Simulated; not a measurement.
# TlBi2 (101): surface energy and levels

This session takes TlBi2 and sets out to relax the bulk, then compute energy, relaxation and work function or band edges of the (101) face.

Program: an electronic-structure code. Level of theory: DFT PBE, scalar-relativistic, plane waves, PAW. These are calculated values, not measurements.

1 further run of the same task is left out (it didn't finish). Runs told in other sessions of the task aren't counted.

**Measured values to compare with.**

Bismuth forms honeycomb layers with thallium between them, and the Bi–Bi distances within and between layers are nearly equal, which the source takes as a sign of three-dimensional character [1]. Rietveld refinement of powder X-ray data gives $a = 5.68 \pm 0.02$ Å and $c = 3.37 \pm 0.01$ Å [1].

The polycrystals were made with excess Tl to offset losses, annealed at 210 °C and quenched [1]. They are metallic, with a resistivity of about 103.7 $\mu\Omega$ cm at 300 K, of which about 40 $\mu\Omega$ cm is residual [1]. Bulk superconductivity sets in at 6.2 K [1].

With superconductivity suppressed at 2 T, the specific heat below 4 K gives a Sommerfeld coefficient of 8.63 mJ/(mol K$^2$) and a Debye temperature of 104 K, against 83 K from resistivity [1]. The electron–phonon coupling, $\lambda = 1.38$, is derived from the transition temperature and specific-heat jump, with $\mu^* = 0.121$ adopted from earlier work [1]. Taken at face value, it puts the measured Sommerfeld coefficient at about 2.4 times the bare band value.

Sources

[1] "Superconductivity in TlBi$_2$ with a large Kadowaki-Woods ratio" (2022, arXiv:2204.04863)

The values used for the comparison:

“Superconductivity in TlBi2 with a large Kadowaki-Woods ratio”, 2022, arxiv:2204.04863 reports, for a powder of TlBi2: lattice constant a 5.68 ± 0.02 Å; lattice constant c 3.37 ± 0.01 Å.

The runs below are set against these values where they give the same quantity.

### Step 1. Starting point

The structure is hexagonal, space group P6/mmm (No. 191). Conventional cell: a = 5.709 Å, b = 5.709 Å, c = 3.394 Å, α = 90.00°, β = 90.00°, γ = 120.00°. Bi (site symmetry -6m2) has 5 Bi at 3.30 to 3.39 Å and 6 Tl at 3.71 Å in its first shell of neighbours. Tl (site symmetry 6/mmm) is surrounded by 2 Tl at 3.39 Å and 12 Bi at 3.71 Å.

As a file:

```cif
data_structure
_symmetry_space_group_name_H-M 'P 1'
_symmetry_Int_Tables_number 1
_cell_length_a 5.7087
_cell_length_b 5.7087
_cell_length_c 3.3938
_cell_angle_alpha 90.000
_cell_angle_beta 90.000
_cell_angle_gamma 120.000
_cell_volume 95.78
loop_
_atom_site_label
_atom_site_type_symbol
_atom_site_fract_x
_atom_site_fract_y
_atom_site_fract_z
_atom_site_occupancy
Bi1 Bi 0.66667 0.33333 0.50000 1
Bi2 Bi 0.33333 0.66667 0.50000 1
Tl1 Tl 0.00000 0.00000 0.00000 1
```

Source of the structure: the Materials Project (structure only).

### Step 2. A first look at the start

File input.yaml:

```yaml
crystal:
  lattice:
    - [5.70866468, 0.0, 0.0]
    - [-2.85433234, 4.9438486345, 0.0]
    - [0.0, 0.0, 3.3937556853]
  atoms:
    - { symbol: Bi, position: [0.6666666667, 0.3333333333, 0.5] }
    - { symbol: Bi, position: [0.3333333333, 0.6666666667, 0.5] }
    - { symbol: Tl, position: [0.0, 0.0, 0.0] }
basis:
  ecutwfc: 420
kpoints:
  mp_grid: { grid: [6, 6, 6] }
hamiltonian:
  xc: pbe
scf:
  occupations: { method: gaussian, width: 0.1 }
output:
  forces: true
  stress: true
  eigenvalues: true
```

The run is started by

```bash
$ dft run input.yaml --threads 4 --pin off --max-ram 10240MiB --backend cpu --events-out ev --progress --plain --runs-dir out
```

What it wrote, shortened:

```text
Warning: RAYON_NUM_THREADS=4 ignored (pool sized by the plan → 4); use --threads N
[...]
Pseudopotentials: kind: paw
Pseudopotential: Bi, paw, valence charge 15, recommended cutoff 420 eV (normal), Bi.paw
Pseudopotential: Tl, paw, valence charge 13, recommended cutoff 420 eV (normal), Tl.paw
Functional definition: PBE
[...]
Crystal: 3 atoms, lattice volume = 95.781 Å³
Basis set: ecut = 420 eV, 1883 PW (Γ), exchange–correlation on 80×80×48 points (8 copies of the dense FFT grid, shifted against one another)
Bands: 26, of which v1, the nominal top of the filled ones, is band 22 counted from 1 (21 counted from 0)
Symmetry: 24 space group operations
Space group: P6/mmm (ITA 191), of the structure as read, at distance tolerance 4.6e-5 Å
[...]
SCF iter   7: F=-36237.270027 eV  HF=-36237.270027 eV  |F-HF|=2.91e-10  |Δ(HF+E_count)|=   1.50e-7  Δρ=1.77e-6  dr2=4.39e-9  ethr=2.33e-10  ⟨swp⟩=7.0  Hψ=3521  notcnv=0
[...]
SCF converged after 7 iterations
Free energy (F): -36237.270027 eV
[...]
E sigma→0 (E₀):  -36237.264136 eV
Entropy (-TS):   -0.011782 eV (-3.927 meV/atom)
Fermi energy:    10.725603 eV
[...]
--- Forces (eV/Å), atoms counted from 1 ---
  atom   1  Bi    -0.00000000    -0.00000000     0.00000000
  atom   2  Bi    -0.00000000     0.00000000     0.00000000
  atom   3  Tl    -0.00000000     0.00000000     0.00000000
[...]
--- Stress (GPa, compression-positive) ---
        1.140992       0.000000       0.000000
       -0.000000       1.140992       0.000000
        0.000000       0.000000       0.733044
  P = ⅓ Tr σ = 1.0050 GPa (10.050 kbar)
--- Band table (eV; the first three rows and the last of 28) ---
[... band rows left out ...]
[...]
```

Run time: 1.3 s. Hardware: 4 threads of Arm Neoverse V2, shared host; peak memory 0.41 GiB.

From the probe: pressure 1.0 GPa, largest force 0.00 eV/Å, gap on this mesh none (metal). By this gap the next run takes a mesh of 9×9×12.

### Step 3. Full relaxation

input.yaml: that of step 2 with these lines changed.

```diff
@@ -12,3 +12,3 @@
 kpoints:
-  mp_grid: { grid: [6, 6, 6] }
+  mp_grid: { grid: [9, 9, 12] }
 hamiltonian:
@@ -21 +21,6 @@
   eigenvalues: true
+relax:
+  adjacent_minimum: "off"
+  f_tol: 0.005
+  max_steps: 80
+  cell: { stress_tol: 0.05 }
```

The run is started by

```bash
$ dft run input.yaml --threads 4 --pin off --max-ram 10240MiB --backend cpu --events-out ev --progress --plain --runs-dir out
```

What it wrote, shortened:

```text
Warning: RAYON_NUM_THREADS=4 ignored (pool sized by the plan → 4); use --threads N
[...]
Pseudopotentials: kind: paw
Pseudopotential: Bi, paw, valence charge 15, recommended cutoff 420 eV (normal), Bi.paw
Pseudopotential: Tl, paw, valence charge 13, recommended cutoff 420 eV (normal), Tl.paw
Functional definition: PBE
[...]
Crystal: 3 atoms, lattice volume = 95.781 Å³
[...]
  F+E_penalty+E_count = -36237.30569392 eV   max|allowed force component| = 8.018e-17 eV/Å   (the final SCF, on the basis selected at the relaxed cell)
  cell:  # Å, volume = 97.7399 Å³
    - [5.765283093222688, 0.0, 0.0]
    - [-2.882641546611344, 4.992881618739776, 0.0]
    - [0.0, 0.0, 3.3954703937145414]
  atoms:
    - { symbol: Bi, position: [0.6666666666666667, 0.33333333333333337, 0.5] }
    - { symbol: Bi, position: [0.33333333333333337, 0.6666666666666667, 0.5] }
    - { symbol: Tl, position: [-5.97645593625811e-35, -1.0821135104555013e-35, 0.0] }
```

Run time: 16 s. Hardware: 4 threads of Arm Neoverse V2, shared host; peak memory 0.51 GiB.

Step by step:

| step | E - E(step 1) (eV/cell) | largest force component (eV/Å) | pressure (GPa) | volume (Å³) |
| --- | --- | --- | --- | --- |
| 1 | 0.0000 | 0.0000 | 0.87 | 95.78 |
| 2 | -0.0056 | 0.0000 | -0.09 | 97.97 |
| 3 | -0.0057 | 0.0000 | -0.01 | 97.77 |
| 4 | -0.0058 | 0.0000 | 0.00 | 97.74 |
| 5 | -0.0062 | 0.0000 | 0.00 | 97.74 |

Step 1 is the start. Step 5 repeats the geometry before it on a plane-wave basis chosen anew for that cell, so its energy need not be comparable with the rows above.

|  | before | after | change |
| --- | --- | --- | --- |
| a (Å) | 5.709 | 5.765 | +1.0 % |
| b (Å) | 5.709 | 5.765 | +1.0 % |
| c (Å) | 3.394 | 3.395 | +0.1 % |
| volume (Å³/atom) | 31.93 | 32.58 | +2.0 % |
| shortest distance (Å) | 3.296 | 3.329 | +1.0 % |
| space group (0.01 Å) | P6/mmm | P6/mmm | same |

The run keeps the 24 symmetry operations of the start, so it could not have lowered the symmetry.

### Step 4. Changed: ecutrho_ratio 4, lower_state_search standard

input.yaml: that of step 3 with these lines changed.

```diff
@@ -11,2 +11,3 @@
   ecutwfc: 420
+  ecutrho_ratio: 4
 kpoints:
@@ -17,6 +18,7 @@
   occupations: { method: gaussian, width: 0.1 }
+  lower_state_search: standard
 output:
   forces: true
+  eigenvalues: true
   stress: true
-  eigenvalues: true
 relax:
```

The run is started by

```bash
$ dft run input.yaml --threads 4 --pin off --max-ram 10240MiB --backend cpu --events-out ev --progress --plain --runs-dir out
```

What it wrote, shortened:

```text
Warning: RAYON_NUM_THREADS=4 ignored (pool sized by the plan → 4); use --threads N
[...]
Pseudopotentials: kind: paw
Pseudopotential: Bi, paw, valence charge 15, recommended cutoff 420 eV (normal), Bi.paw
Pseudopotential: Tl, paw, valence charge 13, recommended cutoff 420 eV (normal), Tl.paw
Functional definition: PBE
[...]
Crystal: 3 atoms, lattice volume = 95.781 Å³
[...]
  F+E_penalty+E_count = -36237.30569392 eV   max|allowed force component| = 8.018e-17 eV/Å   (the final SCF, on the basis selected at the relaxed cell)
  cell:  # Å, volume = 97.7399 Å³
    - [5.765283093222688, 0.0, 0.0]
    - [-2.882641546611344, 4.992881618739776, 0.0]
    - [0.0, 0.0, 3.3954703937145414]
  atoms:
    - { symbol: Bi, position: [0.6666666666666667, 0.33333333333333337, 0.5] }
    - { symbol: Bi, position: [0.33333333333333337, 0.6666666666666667, 0.5] }
    - { symbol: Tl, position: [-5.97645593625811e-35, -1.0821135104555013e-35, 0.0] }
```

It took 16 s on 4 threads of Arm Neoverse V2, shared host; peak memory 0.52 GiB.

| run | ending | energy change | pressure (GPa) | gap (eV) | force (eV/Å) | cycles | time |
| --- | --- | --- | --- | --- | --- | --- | --- |
| step 3 | converged | 0 | 0.0 | 0.00 | 0.00 | - | 16 s |
| variant | converged | 0.0 meV/atom | 0.0 | 0.00 | 0.00 | - | 16 s |

The changed input (search for lower states) leaves the energy the same to the digits printed.

### Step 5. The bulk in the cell of the plane

File input.yaml:

```yaml
crystal:
  lattice:
    - [5.7652830932, 0.0, 0.0]
    - [-2.8826415466, 6.0380531675, 0.0]
    - [0.0, -1.9094265775, 2.8077231594]
  atoms:
    - { symbol: Bi, position: [0.3333333333, 0.6666666667, 0.1666666667] }
    - { symbol: Bi, position: [0.6666666667, 0.3333333333, 0.8333333333] }
    - { symbol: Tl, position: [0.0, 0.0, 0.0] }
basis:
  ecutwfc: 420
kpoints:
  mp_grid: { grid: [7, 6, 12] }
hamiltonian:
  xc: pbe
scf:
  occupations: { method: gaussian, width: 0.1 }
output:
  forces: true
  stress: true
  eigenvalues: true
```

The run is started by

```bash
$ dft run input.yaml --threads 4 --pin off --max-ram 10240MiB --backend cpu --events-out ev --progress --plain --runs-dir out
```

What it wrote, shortened:

```text
[...]
SCF converged after 6 iterations
Free energy (F): -36237.293231 eV
[...]
E sigma→0 (E₀):  -36237.288230 eV
Entropy (-TS):   -0.010001 eV (-3.334 meV/atom)
Fermi energy:    10.290953 eV
[...]
--- Forces (eV/Å), atoms counted from 1 ---
  atom   1  Bi     0.02363119    -0.00010509    -0.00007147
  atom   2  Bi    -0.02363119     0.00010509     0.00007147
  atom   3  Tl     0.00000000     0.00000000    -0.00000000
[...]
--- Stress (GPa, compression-positive) ---
        0.097277      -0.008377      -0.005697
       -0.008377      -0.022102      -0.004351
       -0.005697      -0.004351      -0.018663
  P = ⅓ Tr σ = 0.0188 GPa (0.188 kbar)
--- Band table (eV; the first three rows and the last of 151) ---
[... band rows left out ...]
[...]
```

It took 5.1 s on 4 threads of Arm Neoverse V2, shared host; peak memory 0.58 GiB.

The bulk reference has the slab's in-plane cell, mesh and smearing. Its energy with the smearing taken to zero: -12079.0961 eV/atom.

### Step 6. The (101) slab

Planes are indexed in the bulk's conventional cell (P6/mmm (No. 191)), a = 5.765 Å, b = 5.765 Å, c = 3.395 Å, α = 90.00°, β = 90.00°, γ = 120.00°.

The slab is a (101) slab, 9.4 Å thick as cut, with 15 Å of vacuum; its outer planes are Bi (top) and Bi (bottom).

The slab as cut. Layers, bottom to top:

| plane | atoms per cell | height over the lowest (Å) |
| --- | --- | --- |
| 1 | Bi | 0.00 |
| 2 | Tl | 0.47 |
| 3 | Bi | 0.94 |
| 4 | Bi | 2.81 |
| 5 | Tl | 3.28 |
| 6 | Bi | 3.74 |
| 7 | Bi | 5.62 |
| 8 | Tl | 6.08 |
| 9 | Bi | 6.55 |
| 10 | Bi | 8.42 |
| 11 | Tl | 8.89 |
| 12 | Bi | 9.36 |

[end of part 1 of 4]
